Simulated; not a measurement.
# WC: single points about a listed cell, part 2 of 2

Aim: see how energy, forces, stress and gap of WC answer to further strains and shifts, swapped elements, distortions that keep the symmetry. Nothing is relaxed unless a step says so.

DFT PBE, scalar-relativistic, plane waves, PAW. The steps go on from the part before.

### Step 6. Changed: pseudopotentials.kind nc, scf.algorithm density_mixing, lower_state_search off, ecutwfc left out

Input file input.yaml:

```yaml
crystal:
  lattice:
    - [0.0, 2.2603063746, 2.2603063746]
    - [2.2603063746, 0.0, 2.2603063746]
    - [2.2603063746, 2.2603063746, 0.0]
  atoms:
    - { symbol: W, position: [0.0, 0.0, 0.0] }
    - { symbol: C, position: [0.5, 0.5, 0.5] }
kpoints:
  mp_grid: { grid: [16, 16, 16] }
hamiltonian:
  xc: pbe
  pseudopotentials: { kind: nc }
scf:
  occupations: { method: gaussian, width: 0.1 }
  algorithm: density_mixing
  lower_state_search: "off"
output:
  forces: true
  eigenvalues: true
  stress: true
```

On the command line:

```bash
$ dft run input.yaml --threads 1 --pin off --max-ram 1331MiB --backend cpu --events-out ev --progress --plain --runs-dir out
```

What it wrote (excerpt; [...] marks lines left out):

```text
Warning: RAYON_NUM_THREADS=1 ignored (pool sized by the plan → 1); use --threads N
[...]
Pseudopotentials: kind: nc
Pseudopotential: W, nc, valence charge 14, recommended cutoff 1006.821291 eV (normal), W.nc.paw (PseudoDojo's, or run here from an input of PseudoDojo's: the run reads no file of this project's for it)
Pseudopotential: C, nc, valence charge 4, recommended cutoff 1115.666836 eV (normal), C.nc.paw
Functional definition: PBE
[...]
Crystal: 2 atoms, lattice volume = 23.096 Å³
Basis set: ecut = 1115.666836 eV, 1917 PW (Γ), exchange–correlation on 72×72×72 points (8 copies of the dense FFT grid, shifted against one another)
Bands: 13, of which v1, the nominal top of the filled ones, is band 9 counted from 1 (8 counted from 0)
Symmetry: 48 space group operations
Space group: Fm-3m (ITA 225), of the structure as read, at distance tolerance 2.8e-5 Å
k-points: 145 of 4096
[...]
SCF iter   7: F=-2227.295738 eV  HF=-2227.295738 eV  |F-HF|=4.07e-10  |Δ(HF+E_count)|=   2.21e-8  Δρ=4.25e-6  dr2=1.19e-9  ethr=4.64e-10  ⟨swp⟩=3.0  Hψ=9016  notcnv=0
[...]
SCF converged after 7 iterations
Free energy (F): -2227.295738 eV
[...]
E sigma→0 (E₀):  -2227.292644 eV
Entropy (-TS):   -0.006187 eV (-3.094 meV/atom)
Fermi energy:    19.579714 eV
[...]
--- Forces (eV/Å), atoms counted from 1 ---
  atom   1  W     -0.00000000     0.00000000     0.00000000
  atom   2  C      0.00000000    -0.00000000     0.00000000
[...]
--- Stress (GPa, compression-positive) ---
      -28.077259      -0.000000       0.000000
       -0.000000     -28.077259       0.000000
        0.000000       0.000000     -28.077259
  P = ⅓ Tr σ = -28.0773 GPa (-280.773 kbar)
--- Band table (eV; the first three rows and the last of 145) ---
  k-point 0: bands = ["-55.9516", "-19.9432", "-19.9432", "-19.9432", "4.5601", "17.1438", "17.1438", "17.1438", "18.6853", "18.6853", "18.6853", "18.6857", "18.6857", "25.0343", "29.3359", "41.1071", "41.1071"]
[...]
```

Wall time 28 s (1 thread of Arm Neoverse N1, shared host); peak memory 0.41 GiB.

| run | ending | energy change | pressure (GPa) | gap (eV) | force (eV/Å) | cycles | time |
| --- | --- | --- | --- | --- | --- | --- | --- |
| step 5 | converged | - | -28.2 | 0.00 | 0.00 | 6 | 7.7 s |
| variant | converged | not comparable | -28.1 | 0.00 | 0.00 | 7 | 28 s |

After a change of potentials the difference of the totals has no physical meaning; pressure, gap, moments and forces, where computed, barely move. Cost: 7 SCF cycles against 6, 28 s against 7.7 s.

### Step 7. A change within the space group

The change: strain xx, yy, zz, yz, xz, xy = +2.3, +2.3, +2.3, +0.0, +0.0, +0.0 %.

Input file input.yaml:

```yaml
crystal:
  lattice:
    - [0.0, 2.2439928056, 2.2439928056]
    - [2.2439928056, 0.0, 2.2439928056]
    - [2.2439928056, 2.2439928056, 0.0]
  atoms:
    - { symbol: W, position: [0.0, 0.0, 0.0] }
    - { symbol: C, position: [0.5, 0.5, 0.5] }
basis:
  ecutwfc: 420
kpoints:
  mp_grid: { grid: [16, 16, 16] }
hamiltonian:
  xc: pbe
scf:
  occupations: { method: gaussian, width: 0.1 }
output:
  forces: true
  stress: true
  eigenvalues: true
```

On the command line:

```bash
$ dft run input.yaml --threads 1 --pin off --max-ram 1331MiB --backend cpu --events-out ev --progress --plain --runs-dir out
```

What it wrote (excerpt; [...] marks lines left out):

```text
Warning: RAYON_NUM_THREADS=1 ignored (pool sized by the plan → 1); use --threads N
[...]
[... 4 set-up lines as earlier in the session ...]
[...]
Crystal: 2 atoms, lattice volume = 22.599 Å³
Basis set: ecut = 420 eV, 459 PW (Γ), exchange–correlation on 48×48×48 points (8 copies of the dense FFT grid, shifted against one another)
Bands: 13, of which v1, the nominal top of the filled ones, is band 9 counted from 1 (8 counted from 0)
[... 2 set-up lines as earlier in the session ...]
k-points: 145 of 4096
[...]
SCF iter   1: F=—  HF=-10635.045953 eV  |F-HF|=—  |Δ(HF+E_count)|=         —  Δρ=6.36e-3  dr2=1.09e-2  ethr=1.77e-3  ⟨swp⟩=5.0  Hψ=20819  notcnv=0  defer=140
[...]
SCF iter   6: F=-10635.044352 eV  HF=-10635.044352 eV  |F-HF|=1.00e-10  |Δ(HF+E_count)|=   2.73e-9  Δρ=1.95e-6  dr2=4.28e-10  ethr=4.32e-10  ⟨swp⟩=6.3  Hψ=10483  notcnv=0
[...]
SCF converged after 6 iterations
Free energy (F): -10635.044352 eV
[...]
E sigma→0 (E₀):  -10635.041359 eV
Entropy (-TS):   -0.005987 eV (-2.994 meV/atom)
Fermi energy:    20.126375 eV
[...]
--- Forces (eV/Å), atoms counted from 1 ---
  atom   1  W     -0.00000000     0.00000000     0.00000000
  atom   2  C      0.00000000    -0.00000000    -0.00000000
[...]
--- Stress (GPa, compression-positive) ---
      -22.800669      -0.000000      -0.000000
       -0.000000     -22.800669       0.000000
        0.000000       0.000000     -22.800669
  P = ⅓ Tr σ = -22.8007 GPa (-228.007 kbar)
--- Band table (eV; the first three rows and the last of 145) ---
  k-point 0: bands = ["-55.3023", "-19.3379", "-19.3379", "-19.3379", "4.9212", "17.6102", "17.6102", "17.6102", "19.1870", "19.1870", "19.1870", "19.2120", "19.2120", "25.8038", "29.8617", "42.0087", "42.0087"]
[...]
```

Wall time 6 s (1 thread of Arm Neoverse N1, shared host); peak memory 0.33 GiB.

### Step 8. A distortion that keeps the symmetry

The change: strain xx, yy, zz, yz, xz, xy = +0.2, +0.2, +0.2, +0.0, +0.0, +0.0 %.

input.yaml, as its differences from that of step 7:

```diff
@@ -2,5 +2,5 @@
   lattice:
-    - [0.0, 2.2439928056, 2.2439928056]
-    - [2.2439928056, 0.0, 2.2439928056]
-    - [2.2439928056, 2.2439928056, 0.0]
+    - [0.0, 2.1965431238, 2.1965431238]
+    - [2.1965431238, 0.0, 2.1965431238]
+    - [2.1965431238, 2.1965431238, 0.0]
   atoms:
```

On the command line:

```bash
$ dft run input.yaml --threads 1 --pin off --max-ram 1331MiB --backend cpu --events-out ev --progress --plain --runs-dir out
```

What it wrote (excerpt; [...] marks lines left out):

```text
Warning: RAYON_NUM_THREADS=1 ignored (pool sized by the plan → 1); use --threads N
[...]
[... 4 set-up lines as earlier in the session ...]
[...]
Crystal: 2 atoms, lattice volume = 21.196 Å³
Basis set: ecut = 420 eV, 411 PW (Γ), exchange–correlation on 48×48×48 points (8 copies of the dense FFT grid, shifted against one another)
Bands: 13, of which v1, the nominal top of the filled ones, is band 9 counted from 1 (8 counted from 0)
[... 2 set-up lines as earlier in the session ...]
k-points: 145 of 4096
[...]
SCF iter   1: F=—  HF=-10635.164170 eV  |F-HF|=—  |Δ(HF+E_count)|=         —  Δρ=5.50e-3  dr2=6.85e-3  ethr=1.77e-3  ⟨swp⟩=5.0  Hψ=20864  notcnv=0  defer=151
[...]
SCF iter   6: F=-10635.163380 eV  HF=-10635.163380 eV  |F-HF|=5.00e-10  |Δ(HF+E_count)|=   1.54e-8  Δρ=2.56e-6  dr2=1.13e-9  ethr=3.99e-10  ⟨swp⟩=6.1  Hψ=10412  notcnv=0
[...]
SCF converged after 6 iterations
Free energy (F): -10635.163380 eV
[...]
E sigma→0 (E₀):  -10635.160627 eV
Entropy (-TS):   -0.005506 eV (-2.753 meV/atom)
Fermi energy:    21.674184 eV
[...]
--- Forces (eV/Å), atoms counted from 1 ---
  atom   1  W     -0.00000000     0.00000000    -0.00000000
  atom   2  C      0.00000000    -0.00000000    -0.00000000
[...]
--- Stress (GPa, compression-positive) ---
       -3.215852       0.000000       0.000000
        0.000000      -3.215852      -0.000000
        0.000000      -0.000000      -3.215852
  P = ⅓ Tr σ = -3.2159 GPa (-32.159 kbar)
--- Band table (eV; the first three rows and the last of 145) ---
  k-point 0: bands = ["-53.7296", "-17.7608", "-17.7608", "-17.7608", "5.8871", "18.9128", "18.9128", "18.9128", "20.5952", "20.5952", "20.5952", "20.6877", "20.6877", "28.0224", "31.3301", "44.6414", "44.6414"]
[...]
```

It took 5.9 s on 1 thread of Arm Neoverse N1, shared host; peak memory 0.33 GiB.

### Step 9. Variant: basis.precision f64, eigensolver.kind davidson

input.yaml, as its differences from that of step 8:

```diff
@@ -10,2 +10,3 @@
   ecutwfc: 420
+  precision: f64
 kpoints:
@@ -16,5 +17,6 @@
   occupations: { method: gaussian, width: 0.1 }
+  eigensolver: { kind: davidson }
 output:
   forces: true
+  eigenvalues: true
   stress: true
-  eigenvalues: true
```

On the command line:

```bash
$ dft run input.yaml --threads 1 --pin off --max-ram 1331MiB --backend cpu --events-out ev --progress --plain --runs-dir out
```

What it wrote (excerpt; [...] marks lines left out):

```text
Warning: RAYON_NUM_THREADS=1 ignored (pool sized by the plan → 1); use --threads N
[...]
[... 4 set-up lines as earlier in the session ...]
[...]
Crystal: 2 atoms, lattice volume = 21.196 Å³
Basis set: ecut = 420 eV, 411 PW (Γ), exchange–correlation on 48×48×48 points (8 copies of the dense FFT grid, shifted against one another)
Bands: 13, of which v1, the nominal top of the filled ones, is band 9 counted from 1 (8 counted from 0)
[... 2 set-up lines as earlier in the session ...]
k-points: 145 of 4096
[...]
SCF iter   1: F=—  HF=-10635.163935 eV  |F-HF|=—  |Δ(HF+E_count)|=         —  Δρ=5.56e-3  dr2=6.97e-3  ethr=1.77e-3  ⟨swp⟩=6.6  Hψ=17532  notcnv=0
[...]
SCF iter   6: F=-10635.163380 eV  HF=-10635.163380 eV  |F-HF|=5.46e-11  |Δ(HF+E_count)|=  5.95e-10  Δρ=8.35e-7  dr2=3.01e-11  ethr=1.91e-11  ⟨swp⟩=3.0  Hψ=4287  notcnv=0
[...]
SCF converged after 6 iterations
Free energy (F): -10635.163380 eV
[...]
E sigma→0 (E₀):  -10635.160627 eV
Entropy (-TS):   -0.005506 eV (-2.753 meV/atom)
Fermi energy:    21.674180 eV
[...]
--- Forces (eV/Å), atoms counted from 1 ---
  atom   1  W     -0.00000000    -0.00000000     0.00000000
  atom   2  C      0.00000000     0.00000000     0.00000000
[...]
--- Stress (GPa, compression-positive) ---
       -3.215738       0.000000       0.000000
        0.000000      -3.215738       0.000000
        0.000000      -0.000000      -3.215738
  P = ⅓ Tr σ = -3.2157 GPa (-32.157 kbar)
--- Band table (eV; the first three rows and the last of 145) ---
  k-point 0: bands = ["-53.7297", "-17.7608", "-17.7608", "-17.7608", "5.8871", "18.9128", "18.9128", "18.9128", "20.5952", "20.5952", "20.5952", "20.6877", "20.6877", "28.0224", "31.3301", "44.6414", "44.6414"]
[...]
```

Run time: 7.8 s. Hardware: 1 thread of Arm Neoverse N1, shared host; peak memory 0.32 GiB.

| run | ending | energy change | pressure (GPa) | gap (eV) | force (eV/Å) | cycles | time |
| --- | --- | --- | --- | --- | --- | --- | --- |
| step 8 | converged | 0 | -3.2 | 0.00 | 0.00 | 6 | 5.9 s |
| variant | converged | 0.0 meV/atom | -3.2 | 0.00 | 0.00 | 6 | 7.8 s |

Energy and cycle count are those of the reference, so the change (arithmetic precision and solver) left the result and the number of cycles as they were.

### Step 10. Results

The summary covers parts 1 to 2.

| step | case | energy (meV/atom) | pressure (GPa) | largest force (eV/Å) | gap on the mesh (eV) |
| --- | --- | --- | --- | --- | --- |
| 3 | substitution of an element, cell strained: C → Ge | n/a | 19.1 | 0.00 | 0.00 |
| 5 | a distortion that keeps the symmetry | +0.0 | -28.2 | 0.00 | 0.00 |
| 7 | a change within the space group | -39.7 | -22.8 | 0.00 | 0.00 |
| 8 | a distortion that keeps the symmetry | -99.3 | -3.2 | 0.00 | 0.00 |

Energies are counted from step 5, with the smearing taken to zero. Other atoms or functionals have another zero of energy (n/a). A gap of 0.00 means none on the mesh at this level.

**Reading.** The distorted cells of the listed formula and level show no gap on the mesh. Spin-orbit coupling is left out for W.
